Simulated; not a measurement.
**GeN+ (singlet): inputs that go wrong at distance Ge1–N2 = 1.548 Å**

3 inputs are run for GeN+ (singlet) as typed; the log has to tell whether the result can be used and what must change.

Method: the settings change from run to run; program: unnamed code, Gaussian basis.

30 further runs of the same task are left out: 6 for a known fault of the program, 22 that didn't finish, 2 set aside as unsound or not needed. Runs told in other sessions of the task aren't counted.

**1. What is computed**

The geometry derives from a PBE0/def2-TZVP stationary point (not a proven minimum). One bond is set to the value named and the two fragments are kept rigid. No spin-orbit coupling is included. The filled d shell of Ge may be among the frozen orbitals whatever the setting's name suggests.

2 atoms, charge 1, spin multiplicity 1.

Atoms are counted from 1 here; the program's logs count them from 0.

Bond lengths: Ge1–N2 1.548 Å.

**2. Attempt 1**

The input, in.yaml:

```yaml
crystal:
  periodic: [false, false, false]
  atoms:
    - {symbol: Ge, position_ang: [0.000000, 0.000000, 0.000000]}
    - {symbol: N, position_ang: [0.000000, 0.000000, 1.548000]}
basis:
  gaussian: {orbitals: 6-31G}
total_charge: 1
magnetization: {spin_polarized: false}
hamiltonian: {pseudopotentials: {relativity: scalar}}
correlation: {method: mp2, frozen_orbitals: {Ge: 9}}
output: {forces: true}
```

On the command line:

```bash
$ dft run in.yaml --threads 1 --pin off --events-out ev --progress --plain --max-ram 2393MiB
```

The program printed:

```text
Functional definition: HF
  name "HF"
  cite "Fock, Z. Phys. 61, 126 (1930) doi:10.1007/BF01340294"
  parent pbe
  exchange = exact_x
  correlation = 0
Error: "frozen_orbitals" has no count for N
```

Wall time 0.06 s (1 thread of Intel Xeon 6975P-C, shared host).

**Diagnosis.** The run was refused. The frozen-orbital counts are incomplete or too large. To mend it, leave frozen_orbitals out, or give each element a count that its core has.

**3. Attempt 2**

The input, in.yaml:

```yaml
crystal:
  periodic: [false, false, false]
  atoms:
    - {symbol: Ge, position_ang: [0.000000, 0.000000, 0.000000]}
    - {symbol: N, position_ang: [0.000000, 0.000000, 1.548000]}
basis:
  gaussian: {orbitals: 6-31G}
total_charge: 1
correlation: {method: sc_nevpt2, electrons: valence, active_space: {window: {electrons: 2, orbitals: 2}}}
accuracy: high
magnetization: {spin_polarized: true, initial_magnetization: 0}
```

Same command.

The program printed:

```text
Error: invalid value for `correlation.active_space`: it starts from restricted Hartree–Fock orbitals; set hamiltonian.xc: hf without magnetization.spin_polarized
```

Wall time 0.03 s (1 thread of Intel Xeon 6975P-C, shared host).

**Diagnosis.** The run was refused. An active space is asked on unrestricted orbitals. To mend it, drop spin_polarized: true.

**4. Attempt 3**

The input, in.yaml:

```yaml
crystal:
  periodic: [false, false, false]
  atoms:
    - {symbol: Ge, position_ang: [0.000000, 0.000000, 0.000000]}
    - {symbol: N, position_ang: [0.000000, 0.000000, 1.548000]}
basis:
  gaussian: {orbitals: cc-pVTZ}
total_charge: 1
magnetization: {spin_polarized: false, initial_magnetization: 8}
correlation: {method: bccd_t, electrons: valence}
```

Launched as before.

The program printed, cut to the lines that bear on the results:

```text
Functional definition: HF
  name "HF"
  cite "Fock, Z. Phys. 61, 126 (1930) doi:10.1007/BF01340294"
  parent pbe
[...]
466 factors; integrals over basis functions are off by at most 1.3e-3 eV
[...]
mean field -57916.50486064 eV, -2128.3922964117 hartree, gradient 3.1e-6 eV, S^2 20.000000; 0 other end points of the search recorded, 0 dependent functions left out
[...]
10 core orbitals not correlated: weight in the atoms' cores, before any rotation towards them, 1.000 or more for the frozen orbitals, at most 0.000 for the correlated occupied ones
reference -57916.50486064 eV, -2128.3922964117 hartree; 13, 5 occupied and 50, 58 virtual orbitals, 466 factors
second order -3.42558265 eV of doubles, -0.04196219 eV of singles
cycle   1  -3.61210782 eV  change   -1.4e-1 eV  update   5.3e-2
[...]
cycle   9  -3.78485857 eV  change    6.1e-7 eV  update   7.2e-6
perturbative correction -0.15915205 eV, -0.0058487301 hartree
Total energy: -57920.44887127 eV, -2128.5372361289 hartree
```

It took 2.6 s on 1 thread of Intel Xeon 6975P-C, shared host; peak memory 0.3 GiB.

Diagnosis: The run converged, which proves nothing about the input. Far too many unpaired electrons are asked for. Its energy belongs to the state of multiplicity 9, not to the singlet that was meant. Cure: set initial_magnetization to that of the wanted state.

**5. Summary**

```csv
attempt,level,ended,cause,time
1,MP2 on RHF/6-31G,refused,the frozen-orbital counts are incomplete or too large,0.06 s
2,"NEVPT2(2,2)/6-31G",refused,an active space is asked on unrestricted orbitals,0.03 s
3,BCCD(T) on ROHF/cc-pVTZ,converged,far too many unpaired electrons are asked for,2.6 s
```

2 refused, 1 converged. The input that converges on a wrong geometry or spin is the dangerous one: no error points at it, so geometry and ⟨S²⟩ have to be checked.
